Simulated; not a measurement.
# CH₇BOSi: single points with varied inputs

How do the results and run time of CH₇BOSi respond when the settings are drawn wide?

Computed with an electronic-structure code, Gaussian basis. Level: the settings change from run to run.

### 1 The relaxed structure

An earlier PBE0-D4 in a triple-zeta def2 set relaxation fixed the geometry.

SMILES `COB[SiH3]`, 11 atoms, charge 0, spin multiplicity 1.

Atoms are counted from 1 here; the program's logs count them from 0.

Bond lengths: C1–O2 1.416 Å, C1–H5 1.091 Å, C1–H6 1.091 Å, C1–H7 1.093 Å, O2–B3 1.341 Å, B3–Si4 2.025 Å, B3–H8 1.208 Å, Si4–H9 1.492 Å, Si4–H10 1.492 Å, Si4–H11 1.489 Å. Angles: O2–C1–H5 108.7°, O2–C1–H6 108.7°, O2–C1–H7 111.1°, H5–C1–H6 108.8°, H5–C1–H7 109.8°, H6–C1–H7 109.8°, C1–O2–B3 122.5°, O2–B3–Si4 119.1°, O2–B3–H8 118.8°, Si4–B3–H8 122.1°, B3–Si4–H9 109.9°, B3–Si4–H10 110.0°, B3–Si4–H11 113.5°, H9–Si4–H10 106.8°, H9–Si4–H11 108.2°, H10–Si4–H11 108.3°.

### 2 PBE0-DH/x2c-TZVPPall

Options: unrestricted orbitals, a grid of angular degree 11.

in.yaml

```yaml
crystal:
  periodic: [false, false, false]
  atoms:
    - {symbol: C, position_ang: [-1.637322, 1.189061, -0.641127]}
    - {symbol: O, position_ang: [-0.344493, 0.795358, -0.216932]}
    - {symbol: B, position_ang: [-0.033148, -0.479071, 0.058590]}
    - {symbol: Si, position_ang: [1.848436, -0.925009, 0.660778]}
    - {symbol: H, position_ang: [-1.553961, 1.668606, -1.617963]}
    - {symbol: H, position_ang: [-2.034741, 1.912308, 0.073104]}
    - {symbol: H, position_ang: [-2.308132, 0.328418, -0.707743]}
    - {symbol: H, position_ang: [-0.886638, -1.325977, -0.059417]}
    - {symbol: H, position_ang: [1.812086, -1.551811, 2.014318]}
    - {symbol: H, position_ang: [2.454585, -1.927912, -0.262569]}
    - {symbol: H, position_ang: [2.748626, 0.259229, 0.719662]}
basis:
  gaussian: {orbitals: x2c-TZVPPall, final_grid: {core_spheres: 5, valence_spheres: 4, degree: 11}}
magnetization: {spin_polarized: true, initial_magnetization: 0}
hamiltonian: {xc: {name: PBE0-DH}}
output: {forces: true}
```

Launch:

```sh
dft run in.yaml --threads 2 --pin off --events-out ev --progress --plain --max-ram 4352MiB
```

The program printed, shortened:

```text
Functional definition: PBE0-DH
  name "PBE0-DH"
  cite "Brémond & Adamo, J. Chem. Phys. 135, 024106 (2011) doi:10.1063/1.3604569"
  cite "Perdew, Burke & Ernzerhof, Phys. Rev. Lett. 77, 3865 (1996) doi:10.1103/PhysRevLett.77.3865"
[...]
1361 factors; integrals over basis functions are off by at most 1.1e-3 eV
[...]
mean field -11761.51830109 eV, -432.2278253214 hartree, gradient 3.0e-6 eV, S^2 0.000000; 0 other end points of the search recorded, 0 dependent functions left out
8 core orbitals not correlated: weight in the atoms' cores, before any rotation towards them, 1.000 or more for the frozen orbitals, at most 0.000 for the correlated occupied ones
reference -11761.51832047 eV, -432.2278260340 hartree; 12, 12 occupied and 213, 213 virtual orbitals, 1361 factors
second order -21.46611089 eV of doubles, -0.00000000 eV of singles
[...]
Total energy: -11764.20158434 eV, -432.3264341621 hartree
Relativity: scalar
Atom 0 at    -1.637322     1.189061    -0.641127 Å, force    -0.047325     0.035207    -0.018303 eV/Å
Atom 1 at    -0.344493     0.795358    -0.216932 Å, force     0.003637    -0.064860     0.010567 eV/Å
Atom 2 at    -0.033148    -0.479071     0.058590 Å, force    -0.166017     0.088624    -0.059556 eV/Å
Atom 3 at     1.848436    -0.925009     0.660778 Å, force     0.117689    -0.057935     0.042636 eV/Å
Atom 4 at    -1.553961     1.668606    -1.617963 Å, force    -0.025972    -0.098413     0.145964 eV/Å
Atom 5 at    -2.034741     1.912308     0.073104 Å, force     0.045288    -0.134565    -0.106898 eV/Å
Atom 6 at    -2.308132     0.328418    -0.707743 Å, force     0.155683     0.079628     0.032360 eV/Å
Atom 7 at    -0.886638    -1.325977    -0.059417 Å, force     0.065174     0.120460     0.001663 eV/Å
Atom 8 at     1.812086    -1.551811     2.014318 Å, force    -0.006155     0.050047    -0.100145 eV/Å
Atom 9 at     2.454585    -1.927912    -0.262569 Å, force    -0.050790     0.076180     0.061690 eV/Å
Atom 10 at     2.748626     0.259229     0.719662 Å, force    -0.091212    -0.094373    -0.009977 eV/Å
Dipole moment:    -0.440617     0.162521    -0.149469 e Å
```

Wall time 13 s (2 threads of Intel Xeon Platinum 8488C, shared host); peak memory 1.1 GiB.

Largest force 0.197 eV/Å, dipole 2.37 D, ⟨S²⟩ 0.000.

### 3 r2SCAN/def2-SVPD

This run has coordinates scaled by 1.25, density fitting with cc-pVTZ-jkfit, rVV10 dispersion.

in.yaml

```yaml
crystal:
  periodic: [false, false, false]
  atoms:
    - {symbol: C, position_ang: [-2.046652, 1.486326, -0.801409]}
    - {symbol: O, position_ang: [-0.430616, 0.994198, -0.271166]}
    - {symbol: B, position_ang: [-0.041435, -0.598839, 0.073237]}
    - {symbol: Si, position_ang: [2.310546, -1.156261, 0.825973]}
    - {symbol: H, position_ang: [-1.942451, 2.085758, -2.022454]}
    - {symbol: H, position_ang: [-2.543426, 2.390384, 0.091380]}
    - {symbol: H, position_ang: [-2.885165, 0.410523, -0.884679]}
    - {symbol: H, position_ang: [-1.108297, -1.657471, -0.074271]}
    - {symbol: H, position_ang: [2.265108, -1.939764, 2.517898]}
    - {symbol: H, position_ang: [3.068232, -2.409890, -0.328211]}
    - {symbol: H, position_ang: [3.435783, 0.324036, 0.899577]}
basis:
  gaussian: {orbitals: def2-SVPD, fitting: {mean_field: cc-pVTZ-jkfit}}
hamiltonian: {xc: {name: r2SCAN}, dispersion: rvv10}
output: {forces: true}
```

The command is unchanged.

The program printed, shortened:

```text
Functional definition: r2SCAN+rVV10
  name "r2SCAN+rVV10"
  cite "Furness, Kaplan, Ning, Perdew & Sun, J. Phys. Chem. Lett. 11, 8208 (2020) doi:10.1021/acs.jpclett.0c02405"
  cite "Furness, Kaplan, Ning, Perdew & Sun, J. Phys. Chem. Lett. 11, 9248 (2020) doi:10.1021/acs.jpclett.0c03077"
  cite "Vydrov & Van Voorhis, J. Chem. Phys. 133, 244103 (2010) doi:10.1063/1.3521275"
  cite "Sabatini, Gorni & de Gironcoli, Phys. Rev. B 87, 041108(R) (2013) doi:10.1103/PhysRevB.87.041108"
  cite "Ning et al., Phys. Rev. B 106, 075422 (2022) doi:10.1103/PhysRevB.106.075422"
  parent "r2scan"
[...]
568 factors; integrals over basis functions are off by at most 2.0e-1 eV
[...]
mean field -11733.80316834 eV, -431.2093129792 hartree, gradient 3.2e-5 eV, S^2 0.000000; 0 other end points of the search recorded, 0 dependent functions left out
[...]
Atom 1 at    -0.430616     0.994198    -0.271166 Å, force    -1.934285    -3.860514     0.019398 eV/Å
Atom 2 at    -0.041435    -0.598839     0.073237 Å, force    -2.032079     2.478828    -0.937771 eV/Å
Atom 3 at     2.310546    -1.156261     0.825973 Å, force     0.572066    -0.132074     0.192498 eV/Å
Atom 4 at    -1.942451     2.085758    -2.022454 Å, force     0.002164    -2.078539     4.056600 eV/Å
Atom 5 at    -2.543426     2.390384     0.091380 Å, force     1.940685    -3.060962    -2.763630 eV/Å
Atom 6 at    -2.885165     0.410523    -0.884679 Å, force     2.923381     3.386256     0.342782 eV/Å
Atom 7 at    -1.108297    -1.657471    -0.074271 Å, force     2.439888     2.469329     0.330080 eV/Å
Atom 8 at     2.265108    -1.939764     2.517898 Å, force     0.033329     1.280958    -2.749300 eV/Å
Atom 9 at     3.068232    -2.409890    -0.328211 Å, force    -1.266734     2.042017     1.851530 eV/Å
Atom 10 at     3.435783     0.324036     0.899577 Å, force    -1.858836    -2.427110    -0.125051 eV/Å
Dipole moment:    -0.466652     0.052888    -0.140878 e Å
```

Wall time 3.5 s (2 threads of Intel Xeon Platinum 8488C, shared host); peak memory 0.43 GiB.

Largest force 4.558 eV/Å, dipole 2.36 D.

### 4 SVWN5/def2-TZVP

in.yaml

```yaml
crystal:
  periodic: [false, false, false]
  atoms:
    - {symbol: C, position_ang: [-1.637322, 1.189061, -0.641127]}
    - {symbol: O, position_ang: [-0.344493, 0.795358, -0.216932]}
    - {symbol: B, position_ang: [-0.033148, -0.479071, 0.058590]}
    - {symbol: Si, position_ang: [1.848436, -0.925009, 0.660778]}
    - {symbol: H, position_ang: [-1.553961, 1.668606, -1.617963]}
    - {symbol: H, position_ang: [-2.034741, 1.912308, 0.073104]}
    - {symbol: H, position_ang: [-2.308132, 0.328418, -0.707743]}
    - {symbol: H, position_ang: [-0.886638, -1.325977, -0.059417]}
    - {symbol: H, position_ang: [1.812086, -1.551811, 2.014318]}
    - {symbol: H, position_ang: [2.454585, -1.927912, -0.262569]}
    - {symbol: H, position_ang: [2.748626, 0.259229, 0.719662]}
basis:
  gaussian: {orbitals: def2-TZVP}
hamiltonian: {xc: {name: SVWN5}}
output: {forces: true}
```

Launched as before.

The program printed, shortened:

```text
Functional definition: SVWN5
  name "SVWN5"
  cite "Dirac, Proc. Camb. Phil. Soc. 26, 376 (1930) doi:10.1017/S0305004100016108"
  cite "Slater, Phys. Rev. 81, 385 (1951) doi:10.1103/PhysRev.81.385"
  cite "Vosko, Wilk & Nusair, Can. J. Phys. 58, 1200 (1980) doi:10.1139/p80-159"
[...]
1060 factors; their error is unknown
[...]
mean field -11688.98134959 eV, -429.5621415215 hartree, gradient 1.6e-5 eV, S^2 0.000000; 0 other end points of the search recorded, 0 dependent functions left out
[...]
reference -11688.98139377 eV, -429.5621431448 hartree; 20, 20 occupied and 152, 152 virtual orbitals, 1060 factors
Total energy: -11688.98139377 eV, -429.5621431448 hartree
Atom 0 at    -1.637322     1.189061    -0.641127 Å, force     0.443865    -0.134063     0.145236 eV/Å
Atom 1 at    -0.344493     0.795358    -0.216932 Å, force    -0.093139    -0.134308    -0.006748 eV/Å
Atom 2 at    -0.033148    -0.479071     0.058590 Å, force     0.321670     0.234557     0.057577 eV/Å
Atom 3 at     1.848436    -0.925009     0.660778 Å, force    -0.377859     0.144003    -0.130289 eV/Å
Atom 4 at    -1.553961     1.668606    -1.617963 Å, force     0.030466     0.149814    -0.281979 eV/Å
Atom 5 at    -2.034741     1.912308     0.073104 Å, force    -0.108150     0.220312     0.206297 eV/Å
Atom 6 at    -2.308132     0.328418    -0.707743 Å, force    -0.192294    -0.309118    -0.009828 eV/Å
Atom 7 at    -0.886638    -1.325977    -0.059417 Å, force    -0.169733    -0.110118    -0.031635 eV/Å
Atom 8 at     1.812086    -1.551811     2.014318 Å, force    -0.004221    -0.071090     0.123347 eV/Å
Atom 9 at     2.454585    -1.927912    -0.262569 Å, force     0.053348    -0.104558    -0.080843 eV/Å
Atom 10 at     2.748626     0.259229     0.719662 Å, force     0.096047     0.114569     0.008865 eV/Å
Dipole moment:    -0.442859     0.190122    -0.153886 e Å
```

It took 1.4 s on 2 threads of Intel Xeon Platinum 8488C, shared host; peak memory 0.43 GiB.

Largest force 0.486 eV/Å, dipole 2.43 D.

### 5 r2SCANh/cc-pVTZ

in.yaml: that of step 4 with these lines changed.

```diff
@@ -15,4 +15,3 @@
 basis:
-  gaussian: {orbitals: def2-TZVP}
-hamiltonian: {xc: {name: SVWN5}}
-output: {forces: true}
+  gaussian: {orbitals: cc-pVTZ}
+hamiltonian: {xc: {name: r2SCANh}}
```

The command is unchanged.

The program printed, shortened:

```text
Functional definition: r2SCANh
  name "r2SCANh"
  cite "Bursch, Neugebauer, Ehlert & Grimme, J. Chem. Phys. 156, 134105 (2022) doi:10.1063/5.0086040"
  cite "Furness, Kaplan, Ning, Perdew & Sun, J. Phys. Chem. Lett. 11, 8208 (2020) doi:10.1021/acs.jpclett.0c02405"
  cite "Furness, Kaplan, Ning, Perdew & Sun, J. Phys. Chem. Lett. 11, 9248 (2020) doi:10.1021/acs.jpclett.0c03077"
  parent r2scan
[...]
1238 factors; their error is unknown
[...]
mean field -11750.84656835 eV, -431.8356463769 hartree, gradient 6.1e-5 eV, S^2 0.000000; 0 other end points of the search recorded, 0 dependent functions left out
reference -11750.84658063 eV, -431.8356468284 hartree; 20, 20 occupied and 202, 202 virtual orbitals, 1238 factors
Total energy: -11750.84658063 eV, -431.8356468284 hartree
```

Wall time 3.2 s (2 threads of Intel Xeon Platinum 8488C, shared host); peak memory 0.43 GiB.

### 6 r2SCAN0/pcseg-2

Options: unrestricted orbitals.

in.yaml: that of step 5 with these lines changed.

```diff
@@ -15,3 +15,4 @@
 basis:
-  gaussian: {orbitals: cc-pVTZ}
-hamiltonian: {xc: {name: r2SCANh}}
+  gaussian: {orbitals: pcseg-2}
+magnetization: {spin_polarized: true, initial_magnetization: 0}
+hamiltonian: {xc: {name: r2SCAN0}}
```

The command is unchanged.

The program printed, shortened:

```text
Functional definition: r2SCAN0
  name "r2SCAN0"
  cite "Bursch, Neugebauer, Ehlert & Grimme, J. Chem. Phys. 156, 134105 (2022) doi:10.1063/5.0086040"
  cite "Furness, Kaplan, Ning, Perdew & Sun, J. Phys. Chem. Lett. 11, 8208 (2020) doi:10.1021/acs.jpclett.0c02405"
  cite "Furness, Kaplan, Ning, Perdew & Sun, J. Phys. Chem. Lett. 11, 9248 (2020) doi:10.1021/acs.jpclett.0c03077"
  parent r2scan
[...]
1151 factors; their error is unknown
[...]
mean field -11750.60191756 eV, -431.8266556264 hartree, gradient 6.6e-5 eV, S^2 0.000000; 0 other end points of the search recorded, 0 dependent functions left out
reference -11750.60193647 eV, -431.8266563213 hartree; 20, 20 occupied and 202, 202 virtual orbitals, 1151 factors
Total energy: -11750.60193647 eV, -431.8266563213 hartree
```

Wall time 5.5 s (2 threads of Intel Xeon Platinum 8488C, shared host); peak memory 0.62 GiB.

⟨S²⟩ 0.000.

(Continued in part 2 of 2.)
